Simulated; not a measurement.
# GdNbO4 (C2/c): melt, quench and glass, part 3 of 4

Aim: pack the atoms of GdNbO4 (C2/c) at random at 1.22 times the crystal's volume, melt them at 3794 K, quench, and relax to a glass.

DFT PBE, scalar-relativistic, plane waves, PAW.

### Step 12. Frames from the trajectory

Extended XYZ, with forces in eV/Å:

```xyz
18
Lattice="6.587 0.000 0.000 0.000 6.587 0.000 0.000 0.000 6.587" Properties=species:S:1:pos:R:3:forces:R:3 pbc="T T T" time_fs=80.0 T=3480 dE=-4.6046
Gd    4.065    5.058    1.452   -1.303   -0.359   -0.475
Gd    4.892   -0.051    4.455    1.218    0.887   -1.314
Gd    1.652    1.840    0.272   -0.041    1.216    0.621
Nb    5.150    2.096    2.302    4.383    4.431    2.321
Nb    5.515    3.706    5.622    4.904   -1.923   -4.409
Nb    2.172    5.378    5.202   -3.184   -2.781    0.543
O     5.159    1.992    4.672   -0.434    0.764   -1.842
O     1.773    4.937    0.570    1.845    1.503   -2.120
O     5.909    2.549    0.434    0.048   -0.261    4.265
O     6.148    0.605    2.660   -0.853   -0.930   -1.495
O     1.068    2.941    5.360   -0.437    1.621   -1.428
O     5.304    3.932    3.066    0.839   -1.240   -0.961
O     3.333    5.341    3.302   -1.849    1.371    3.491
O     3.814    3.701    5.995   -3.468   -0.070    0.688
O     0.594    5.647    4.362    0.856   -0.549    1.237
O     3.554    2.207    1.659   -4.048   -1.038   -0.858
O     5.328    5.656    6.211    0.962   -1.382    2.130
O     2.759    0.538    5.569    0.561   -1.262   -0.395
18
Lattice="6.587 0.000 0.000 0.000 6.587 0.000 0.000 0.000 6.587" Properties=species:S:1:pos:R:3:forces:R:3 pbc="T T T" time_fs=160.0 T=2497 dE=-6.8135
Gd    3.752    5.463    1.230   -0.020    0.535    0.095
Gd    4.836   -0.436    4.481    2.094    6.020   -1.439
Gd    1.442    2.061    0.287    3.738   -0.416   -0.209
Nb    4.797    2.346    2.267   -3.302   -3.186   -2.311
Nb    5.492    3.563    5.505   -2.325   -1.906    1.906
Nb    1.707    5.357    5.170   -1.505    3.810    2.154
O     5.059    2.203    4.121   -0.425   -0.222    3.280
O     1.653    4.988    0.625    0.451   -0.536   -2.552
O     5.920    2.563    0.464    1.214   -1.059   -0.168
O     5.476    0.523    2.324   -0.492    0.081   -0.178
O     0.799    3.628    4.882    0.656   -0.055    0.816
O     5.136    4.095    2.625    1.058    2.401    0.717
O     3.200    5.130    3.855   -3.520   -0.490    0.684
O     3.814    3.550    6.545   -0.228    0.410   -1.204
O     0.499    6.923    4.665    2.690   -3.135    1.181
O     2.924    1.947    2.091    0.758    0.316   -0.538
O     5.719    5.362    6.304   -1.030   -1.307   -1.186
O     2.927    0.365    6.137    0.189   -1.262   -1.046
18
Lattice="6.587 0.000 0.000 0.000 6.587 0.000 0.000 0.000 6.587" Properties=species:S:1:pos:R:3:forces:R:3 pbc="T T T" time_fs=240.0 T=2359 dE=-6.1446
Gd    3.436    5.520    1.273    1.670   -0.085    0.736
Gd    4.821   -0.265    4.412    0.141    0.802   -0.794
Gd    1.837    2.246    0.242    0.721    0.821   -0.672
Nb    4.424    2.486    2.347   -2.294    0.467    0.450
Nb    5.564    3.275    5.395    0.548    4.100    1.943
Nb    1.726    5.564    5.268   -1.671    0.174   -4.004
O     4.123    2.367    4.634    0.205   -3.793   -0.253
O     1.790    4.604    0.287   -0.527   -0.347    0.527
O     6.410    2.792    0.527   -0.402   -1.154    0.105
O     4.894    0.628    1.929   -0.930    2.061    1.735
O     0.528    3.747    4.500    0.195   -1.167    1.756
O     4.828    4.222    3.769    0.373    1.173   -4.506
O     2.383    5.094    3.623    1.368    1.609   -0.505
O     3.989    3.473    7.325    0.766   -1.112    0.494
O     0.624    6.988    4.984   -1.500    0.960    0.250
O     2.532    2.440    2.414    1.763   -1.598   -0.453
O     5.264    5.309    6.072    0.462   -2.581    1.442
O     3.121    0.224    5.867   -0.886   -0.331    1.750
18
Lattice="6.587 0.000 0.000 0.000 6.587 0.000 0.000 0.000 6.587" Properties=species:S:1:pos:R:3:forces:R:3 pbc="T T T" time_fs=320.0 T=1295 dE=-8.7016
Gd    3.311    5.432    1.297    0.936    0.682   -1.165
Gd    4.833   -0.342    4.206   -1.066    0.778    0.222
Gd    1.785    2.467    0.170   -0.119   -1.855   -0.666
Nb    4.155    2.524    2.224   -0.658   -2.025   -0.311
Nb    5.678    3.125    5.743   -3.844    3.215   -3.990
Nb    1.585    5.605    5.069    0.561    0.038   -1.511
O     4.558    2.011    4.723    1.090    0.152   -0.636
O     1.509    4.688    0.340   -0.830    0.512   -0.777
O     6.020    2.204    0.598    1.624   -0.227    1.165
O     4.769    0.751    2.083   -0.513   -0.566    1.406
O     0.931    3.565    4.601   -1.617    0.719    2.784
O     4.968    4.078    2.894   -0.673    0.876   -0.026
O     2.604    5.890    3.304   -0.617   -1.129    2.670
O     3.699    3.138    6.971    1.645    0.131    1.773
O     0.317    6.903    4.822    0.267   -0.912    0.573
O     2.267    2.245    2.317    1.832    0.511   -0.080
O     4.781    4.973    6.101    2.635   -1.187   -1.870
O     2.860    0.123    5.954   -0.654    0.286    0.440
18
Lattice="6.587 0.000 0.000 0.000 6.587 0.000 0.000 0.000 6.587" Properties=species:S:1:pos:R:3:forces:R:3 pbc="T T T" time_fs=400.0 T=1013 dE=-9.3021
Gd    3.342    5.437    1.197    3.025    0.312   -0.454
Gd    4.672   -0.327    4.038    0.196   -1.841    1.935
Gd    1.746    2.436    0.403   -0.351   -1.811   -2.749
Nb    4.364    2.420    2.348   -0.683    3.345   -1.778
Nb    5.513    3.093    5.653    0.272    3.492    4.077
Nb    1.450    5.559    4.987   -1.199    0.689    4.193
O     4.771    1.937    4.431   -1.296   -0.647   -1.163
O     1.776    4.636    0.365   -2.661    0.988   -2.224
O     6.283    2.684    0.921   -2.280   -1.076   -0.660
O     4.582    0.608    2.099    0.993   -1.462   -0.116
O     0.597    3.491    4.995    1.082    0.277   -0.560
O     4.987    4.211    2.940   -0.882   -0.420    0.096
O     2.575    5.216    3.671    0.670    0.382   -1.397
O     3.785    3.048    7.147    2.507    1.164   -1.048
O     0.153    6.740    4.441    1.707   -0.820    0.185
O     2.479    2.155    2.274    1.136   -0.187    3.746
O     5.226    4.953    6.015   -1.272   -0.155   -0.831
O     2.660    0.420    6.016   -0.964   -2.228   -1.253
18
Lattice="6.587 0.000 0.000 0.000 6.587 0.000 0.000 0.000 6.587" Properties=species:S:1:pos:R:3:forces:R:3 pbc="T T T" time_fs=480.0 T=406 dE=-11.4623
Gd    3.386    5.332    1.102    0.153    0.476    0.223
Gd    4.604   -0.270    4.041    0.721   -0.478    1.023
Gd    1.682    2.383    0.327    0.107    0.044   -0.911
Nb    4.413    2.462    2.164    1.253    3.153   -0.122
Nb    5.450    3.327    5.650    0.085   -0.585   -0.054
Nb    1.461    5.426    5.024   -2.278    1.092    0.092
O     4.694    2.082    4.462   -0.320   -0.047   -1.214
O     1.454    4.700    0.435    0.074   -0.940   -0.447
O     6.031    2.421    0.700    0.500   -0.236   -0.051
O     4.514    0.591    2.101    0.109   -0.093   -0.475
O     0.650    3.476    4.948    0.414   -0.228    0.399
O     4.897    4.329    2.749    0.024   -1.347    0.424
O     2.551    5.415    3.551    0.928   -0.308   -0.315
O     3.836    3.281    6.856   -1.265   -1.018    0.682
O     0.277    6.671    4.407   -0.399   -0.760    0.355
O     2.635    2.580    2.318   -1.176   -0.371    0.320
O     5.113    5.146    5.932   -0.237    0.259   -0.303
O     2.475    0.116    6.001    1.308    1.387    0.374
```

### Step 13. Relaxing the quenched cell, volume free

The input, input.yaml:

```yaml
crystal:
  lattice:
    - [6.5870585797, 0.0, 0.0]
    - [0.0, 6.5870585797, 0.0]
    - [0.0, 0.0, 6.5870585797]
  atoms:
    - { symbol: Gd, position: [0.5141055404, 0.8094197409, 0.1672622456], spin: 7.51 }
    - { symbol: Gd, position: [0.6989058811, 0.9590298853, 0.6135010827], spin: 7.51 }
    - { symbol: Gd, position: [0.2553420541, 0.361810098, 0.049645726], spin: 7.51 }
    - { symbol: Nb, position: [0.6699082128, 0.3737043767, 0.3285290427] }
    - { symbol: Nb, position: [0.8273314929, 0.5050817174, 0.8577061377] }
    - { symbol: Nb, position: [0.2218685796, 0.8237801784, 0.7626321474] }
    - { symbol: O, position: [0.7125426839, 0.3161152489, 0.6773306011] }
    - { symbol: O, position: [0.2207129565, 0.7135270741, 0.065993461] }
    - { symbol: O, position: [0.9155831554, 0.3675344857, 0.1063103654] }
    - { symbol: O, position: [0.6852151579, 0.0896574718, 0.3189221468] }
    - { symbol: O, position: [0.0986547393, 0.5277354495, 0.7512246828] }
    - { symbol: O, position: [0.7434440453, 0.6572510597, 0.4173628378] }
    - { symbol: O, position: [0.3872312608, 0.8221206938, 0.5390378445] }
    - { symbol: O, position: [0.5823477505, 0.4981570598, 0.0407725204] }
    - { symbol: O, position: [0.042004842, 0.01275795, 0.6689880088] }
    - { symbol: O, position: [0.3999918333, 0.3917415323, 0.3519564839] }
    - { symbol: O, position: [0.7762510466, 0.7812390421, 0.9006023392] }
    - { symbol: O, position: [0.3757580869, 0.0175944075, 0.9109834982] }
basis:
  ecutwfc: 420
kpoints:
  mp_grid: { grid: [1, 1, 1] }
hamiltonian:
  xc: pbe
scf:
  occupations: { method: gaussian, width: 0.05 }
  lower_state_search: "off"
output:
  forces: true
  stress: true
  eigenvalues: true
  populations: true
  hubbard: { sites: [{ species: Gd, l: f }] }
magnetization:
  spin_polarized: true
relax:
  adjacent_minimum: "off"
  f_tol: 0.05
  max_steps: 45
  cell: { stress_tol: 0.3, fix: [shape] }
```

Run with:

```console
dft run input.yaml --threads 8 --pin off --max-ram 14336MiB --backend cpu --events-out ev --progress --plain --runs-dir out
```

Log, cut to the lines that bear on the results:

```text
Warning: RAYON_NUM_THREADS=8 ignored (pool sized by the plan → 8); use --threads N
Gd: projections on atomic orbitals take those of the free atom [Kr 4d10] 4f7 5s2 5p6 5d1 6s2, of charge +0.00 (hamiltonian.pseudopotentials.projection_atoms); the dataset's partial waves leave at most 2.5e-4 of an orbital's norm unspanned inside its sphere
[...]
Pseudopotentials: kind: paw
Pseudopotential: Gd, paw, valence charge 18, recommended cutoff 420 eV (normal), Gd.paw
[...]
SCF iter  25: F=-48484.192070 eV  HF=-48484.192070 eV  |F-HF|=1.53e-8  |Δ(HF+E_count)|=   9.31e-8  Δρ=1.56e-6 (↑1.56e-6 ↓1.55e-6)  dr2=7.60e-8  dr2_m=3.77e-11  M=21.000 μB ∫|m|=21.039 μB  ethr=6.06e-11  ⟨swp⟩=11.0  Hψ=1160  notcnv=0
[...]
relax step   1: F+E_penalty+E_count = -48484.19206975 eV  Δ(F+E_penalty+E_count) = +0.000e0 eV  max|allowed force component| = 3.152e0 eV/Å  Δτ_max = 0.0000 Å  P = +3.249 GPa  Ω = 285.808 Å³  fix = [alpha, beta, gamma, b/a, c/a]  reactions: b/a -0.673, c/a -3.822 GPa; alpha +3.461, beta [...]
[...]
```

### Step 14. The log goes on: the quenched cell relaxed, volume free

The log, continued, cut to the lines that bear on the results:

```text
Starting moments: Σ|m| = 22.53 μB on 3 of 18 sites; this step starts from the density that it was given
[...]
SCF iter   1: F=—  HF=-48482.501863 eV  |F-HF|=—  |Δ(HF+E_count)|=         —  Δρ=5.09e-2 (↑4.51e-2 ↓5.09e-2)  dr2=1.11e0  dr2_m=5.85e0  M=21.000 μB ∫|m|=21.047 μB  β_m=0.30  ethr=6.74e-4  ⟨swp⟩=3.5  Hψ=1238  notcnv=0
[...]
relax step   9: F+E_penalty+E_count = -48485.42520436 eV  Δ(F+E_penalty+E_count) = -3.728e-2 eV  max|allowed force component| = 4.225e-2 eV/Å  Δτ_max = 0.0000 Å  P = +0.283 GPa  Ω = 298.551 Å³  fix = [alpha, beta, gamma, b/a, c/a]  reactions: b/a -1.077, c/a -1.112 GPa; alpha +3.372, beta [...]
```

### Step 15. The output, continued: the quenched cell relaxed, volume free

Output, continued:

```text
basis re-selected at this cell: Δ(F+E_penalty+E_count) = -3.728e-2 eV, ΔP = +0.290 GPa vs the last step (what re-selecting the basis moved, of the pressure what is left beyond the Pulay correction that the steps carried, after the strain that the cell walked since its last selection, with what the two solves' SCF thresholds leave and, on support functions, any second-order correction that the steps lacked; it is no measure of the basis error at this ecutwfc). This SCF's stress stands 2.83e-1 GPa from its target on what of the cell is left free (relax.cell.stress_tol is 3.00e-1 GPa) and its largest allowed force component is 4.22e-2 eV/Å (relax.f_tol is 5.00e-2 eV/Å): within both
SCF converged after 7 iterations
Magnetization: 21.0000 μB (93.0000 up, 72.0000 down)
Absolute magnetization: 21.0465 μB (∫|ρ↑−ρ↓|, with the PAW one-centre terms)
Spin contamination: 0.0212 ħ² per cell (⟨S²⟩ above its minimum at these occupations)
Per-site moments (μB) at R_I (Å): [(6.746665163875348, 0.9042792527690099), (6.758540913937639, 0.9108527634333435), (6.77431107137094, 0.9342552580828122), (0.0026119947472867644, 0.7502886688789515), (0.0024218111855133524, 0.7821204176691953), (0.0032139132449744414, 0.7493447236583278), (0.0018203582057637955, 0.7821204176691953), (0.01223842201446169, 0.8171232118421116), (0.006225786522986023, 0.7848317597527452), (0.0038897011136523156, 0.8094925975466254), (0.0004790485605507971, 0.7883459810965731), (0.002581940903051098, 0.7920671099058134), (-0.00023845710084423162, 0.7577047200694814), (0.01484924611963502, 0.8275640739223081), (-0.0005931857261019891, 0.7493447236583278), (0.004736590888266636, 0.7502886688789515), (0.0034589152052663455, 0.7896416958399164), (0.0011485399863350606, 0.830081815033163)]
Free energy (F): -48485.425204 eV
Harris-Foulkes:  -48485.425204 eV  (|F-HF|=3.47e-9)
Internal energy: -48485.425204 eV  (E = F + TS)
E sigma→0 (E₀):  -48485.425204 eV
Fermi energy:    7.850940 eV
--- Per-component energies (eV) ---
  E_band       = -995.948374
  E_kinetic    = 4493.478850
  E_local      = -17911.236734  (includes V_loc(G=0)·N_el)
  E_nonlocal   = 1788.640137
  E_hartree    = 7110.290027
  E_xc         = -2115.815517
  E_vxc        = -2531.475609  (∫ρ·V_xc dr)
  E_paw        = -30459.930538  (= ΣΔE_a)
  E_vpaw       = -1055.964247  (= ΣTr[D̂ρ^β])
  E_aug_tail   = 0.029296  (compensation charges beyond the density's cutoff)
  E_ewald      = -11390.880725
  E_smearing   = -0.000000  (= −TS)
  E_closure    = -0.000000  (closes the sum)
  Σ components = -48485.425204   (vs F -48485.425204, Δ=0.00e0)
--- Forces (eV/Å), atoms counted from 1 ---
  atom   1  Gd    -0.00032061    -0.00730908     0.01430030
  atom   2  Gd     0.01397589     0.03113352     0.02991035
  atom   3  Gd     0.02197382     0.03410716     0.03832829
  atom   4  Nb     0.04224694    -0.02182589     0.01882046
  atom   5  Nb     0.01155881     0.01963865    -0.02163828
  atom   6  Nb     0.00394084    -0.00241996     0.00993504
  atom   7  O      0.00253988    -0.01203812     0.00697522
  atom   8  O     -0.01657436    -0.01929136     0.00992314
  atom   9  O     -0.01502586    -0.00338813    -0.01128758
  atom  10  O      0.01703019     0.01452127    -0.01359346
  atom  11  O     -0.01696423     0.02914296     0.00072660
  atom  12  O     -0.01936581    -0.00525755    -0.04056423
  atom  13  O      0.00980893    -0.00136345    -0.03603129
  atom  14  O     -0.00752199    -0.00679753     0.02438336
  atom  15  O     -0.02283382    -0.02005728     0.00053893
  atom  16  O     -0.02964153     0.00846586    -0.01740853
  atom  17  O     -0.01077843    -0.01866358    -0.01262349
  atom  18  O      0.01591344    -0.01860103    -0.00066025
  max |Σ_I F_I| component: 3.79e-5 eV/Å
--- Stress (GPa, compression-positive) ---
        2.472173      -0.854221       0.699203
       -0.854221      -0.794515      -3.371871
        0.699203      -3.371871      -0.829307
  P = ⅓ Tr σ = 0.2828 GPa (2.828 kbar)
--- Band table (eV) ---
  k-point 0 ↑: bands = ["-48.1986", "-48.0632", "-47.7708", "-36.3371", "-36.1393", "-35.9876", "-24.5062", "-24.4822", "-24.4693", "-24.4028", "-24.2648", "-24.2038", "-24.1645", "-24.0043", "-23.9428", "-14.3982", "-14.2606", "-14.0747", "-13.9922", "-13.9292", "-13.7685", "-13.7034", "-13.6508", "-13.4712", "-10.7847", "-10.0855", "-9.9709", "-9.7329", "-9.5973", "-9.5394", "-9.4160", "-9.2314", "-9.0821", "-8.8628", "-8.7742", "-8.6712", "1.7000", "1.8524", "2.2508", "2.3767", "2.6252", "2.6992", "2.8853", "2.9663", "3.0090", "3.1774", "3.2417", "3.3461", "3.3976", "3.4938", "3.5511", "3.6826", "3.7330", "3.8621", "3.9355", "4.0049", "4.0495", "4.1236", "4.1518", "4.1845", "4.2232", "4.2311", "4.2653", "4.3146", "4.3265", "4.3810", "4.3890", "4.3991", "4.4627", "4.4715", "4.4867", "4.5419", "4.5896", "4.6065", "4.6699", "4.6772", "4.7535", "4.8319", "4.9460", "5.0071", "5.1206", "5.3099", "5.4121", "5.4615", "5.5119", "5.6824", "5.7860", "5.8490", "5.9145", "6.0104", "6.0924", "6.1531", "6.2850", "9.8867", "10.2529", "10.2844", "10.3441", "10.4357", "10.8464", "10.9106", "11.2059", "11.3793", "11.6868", "11.8237", "12.0861", "12.2589", "12.2932", "12.5809", "12.7375", "12.8841", "12.9420", "13.1716", "13.2196"]
  k-point 0 ↓: bands = ["-48.1954", "-48.0593", "-47.7660", "-33.3008", "-33.1034", "-32.9510", "-24.5030", "-24.4766", "-24.4655", "-24.3976", "-24.2604", "-24.1962", "-24.1590", "-23.9965", "-23.9410", "-12.8319", "-12.5840", "-12.2853", "-12.1355", "-12.0770", "-11.9754", "-11.7120", "-11.6089", "-11.3777", "-10.5530", "-9.9898", "-9.8775", "-9.5869", "-9.4367", "-9.3424", "-9.1802", "-8.8111", "-8.6852", "-8.4967", "-8.4151", "-8.2208", "1.7996", "1.9140", "2.3351", "2.4732", "2.7125", "2.8114", "2.9843", "3.0983", "3.1293", "3.3153", "3.3636", "3.4689", "3.5259", "3.6370", "3.7415", "3.8942", "3.9938", "4.1459", "4.3083", "4.3697", "4.5623", "4.6474", "4.7886", "4.8884", "5.1534", "5.2803", "5.3346", "5.4101", "5.4498", "5.5054", "5.6560", "5.7367", "5.8662", "5.9761", "6.0335", "6.1671", "9.4169", "9.4268", "9.4370", "9.4920", "9.5008", "9.5396", "9.5798", "9.6038", "9.6329", "9.6485", "9.6941", "9.7071", "9.7254", "9.7553", "9.7811", "9.8133", "9.8316", "9.8559", "9.8826", "9.9226", "10.0159", "10.1232", "10.3740", "10.4320", "10.4902", "10.5854", "10.9765", "11.1423", "11.4726", "11.5077", "11.8468", "12.1687", "12.4616", "12.6171", "12.8601", "12.9451", "13.2017", "13.3445", "13.4183", "13.6372", "13.7848"]
--- Relaxed structure (8 steps of the walk, 8 accepted, 1 SCFs on fresh bases) ---
  F+E_penalty+E_count = -48485.42520436 eV   max|allowed force component| = 4.225e-2 eV/Å   (the final SCF, on the basis selected at the relaxed cell)
  cell:  # Å, volume = 298.5506 Å³
    - [6.683530943486172, -5.684506422217263e-112, -1.2482132118695425e-112]
    - [-5.684506422217263e-112, 6.683530943486172, -5.754990985621098e-111]
    - [-1.2482132118695425e-112, -5.754990985621098e-111, 6.683530943486172]
  atoms:
    - { symbol: Gd, position: [0.5527474612394349, 0.8279356063195049, 0.15086546141098775] }
    - { symbol: Gd, position: [0.6961535037949627, 0.9668686486994729, 0.626369897301475] }
    - { symbol: Gd, position: [0.2611586194302153, 0.36329518685845885, 0.022665601287644818] }
    - { symbol: Nb, position: [0.6489672826996985, 0.3792867818913917, 0.3234509234916409] }
    - { symbol: Nb, position: [0.8234701185928006, 0.48257798208894376, 0.8506869293192707] }
    - { symbol: Nb, position: [0.22114772982513115, 0.8495444822387902, 0.7896882101752417] }
    - { symbol: O, position: [0.7034696841819967, 0.3203306612865454, 0.6512988649171823] }
    - { symbol: O, position: [0.25839861262659863, 0.7205121804390042, 0.053899633054354135] }
    - { symbol: O, position: [0.9245970415829162, 0.351834381187754, 0.08245904414819066] }
    - { symbol: O, position: [0.7053962853757243, 0.09115819719801928, 0.32039621660932893] }
    - { symbol: O, position: [0.08809128017954568, 0.544503893044386, 0.7617654166553409] }
    - { symbol: O, position: [0.7237582348368855, 0.6425459857330614, 0.4108628280726611] }
    - { symbol: O, position: [0.38681852259445665, 0.828969199570275, 0.5713686260128927] }
    - { symbol: O, position: [0.5786611483773973, 0.47874086275478767, 0.0490975028932359] }
    - { symbol: O, position: [0.018200318218412503, 0.01798156695512013, 0.7239819388350253] }
    - { symbol: O, position: [0.3791460531317281, 0.3494855744194757, 0.3427031753193446] }
    - { symbol: O, position: [0.7523577324452742, 0.7577937789236544, 0.88582248517819] }
    - { symbol: O, position: [0.40465969016681974, 0.054892502291353666, 0.9113784173179922] }
--- Löwdin populations: 18 sites ---
  site symbol       q [e]    m [muB]
     0     Gd     16.9241     6.9481
     1     Gd     16.9533     6.9422
     2     Gd     16.8392     6.9303
     3     Nb     11.4386     0.0083
     4     Nb     11.4418     0.0046
     5     Nb     11.4603     0.0083
     6      O      6.6408     0.0059
     7      O      6.6620     0.0273
     8      O      6.6157     0.0138
     9      O      6.6103     0.0164
    10      O      6.6112     0.0033
    11      O      6.6388     0.0082
    12      O      6.5644     0.0056
    13      O      6.6120     0.0259
    14      O      6.5565     0.0044
    15      O      6.5298     0.0108
    16      O      6.5886     0.0145
    17      O      6.6545     0.0093
  spilling = 0.003989 (of n_electrons = 165.000000)
--- Occupation matrices: 3 shells (Löwdin-built; ε = 2.00e-2, provisional) ---
  Gd0 f_4F: site group C1 (1)
  Gd0 f_4F up     Tr n = 6.9933  λ = 0.998 0.998 0.999 0.999 1.000 1.000 1.000  [7× z3 0.14 A(1.00)]
  Gd0 f_4F dn     Tr n = 0.1387  λ = 0.008 0.012 0.013 0.017 0.020 0.025 0.044  [7× z3 0.14 A(1.00)]
  Gd1 f_4F: site group C1 (1)
  Gd1 f_4F up     Tr n = 6.9935  λ = 0.998 0.998 0.999 0.999 0.999 1.000 1.000  [7× z3 0.14 A(1.00)]
  Gd1 f_4F dn     Tr n = 0.1333  λ = 0.005 0.008 0.011 0.015 0.018 0.030 0.045  [7× z3 0.14 A(1.00)]
  Gd2 f_4F: site group C1 (1)
  Gd2 f_4F up     Tr n = 6.9947  λ = 0.999 0.999 0.999 0.999 1.000 1.000 1.000  [7× z3 0.14 A(1.00)]
  Gd2 f_4F dn     Tr n = 0.1430  λ = 0.004 0.009 0.012 0.015 0.020 0.029 0.054  [6× yz2 0.17 A(1.00) | xz2 0.41 A(1.00)]
  Tr n, λ and their labels are of the run-group-symmetrised matrices; stabiliser: 1 of 2 elements of G0×{1,Θ} (closed), max defect 8.3e-16 at τ = 4.2e-3
```

It took 12 s on 8 threads of Arm Neoverse V2, shared host; peak memory 0.57 GiB.

Relaxation path:

| step | energy from step 1 (eV/cell) | largest force component (eV/Å) | pressure (GPa) | volume (Å³) |
| --- | --- | --- | --- | --- |
| 1 | 0.0000 | 3.1524 | 3.25 | 285.81 |
| 2 | -0.4787 | 1.4789 | -1.28 | 295.73 |
| 3 | -0.9325 | 0.8262 | -0.59 | 295.27 |
| 4 | -1.0923 | 0.9774 | 0.09 | 298.98 |
| 5 | -1.1845 | 0.1865 | 0.21 | 297.67 |
| 6 | -1.1930 | 0.0844 | -0.05 | 298.04 |
| 7 | -1.1918 | 0.1261 | -0.07 | 298.62 |
| 8 | -1.1959 | 0.0420 | -0.01 | 298.55 |
| 9 | -1.2331 | 0.0422 | 0.28 | 298.55 |

Step 1 is the start. Step 9 repeats the geometry before on a plane-wave basis chosen anew for that cell, so the energy can jump there without any move; the table keeps such jumps.

| input's cell | before | after | change |
| --- | --- | --- | --- |
| a (Å) | 6.587 | 6.684 | +1.5 % |
| b (Å) | 6.587 | 6.684 | +1.5 % |
| c (Å) | 6.587 | 6.684 | +1.5 % |
| volume (Å³/atom) | 15.88 | 16.59 | +4.5 % |

The atom that moved most is O15, by 0.40 Å, apart from the change of the cell.

(Part 3 of 4 ends here.)
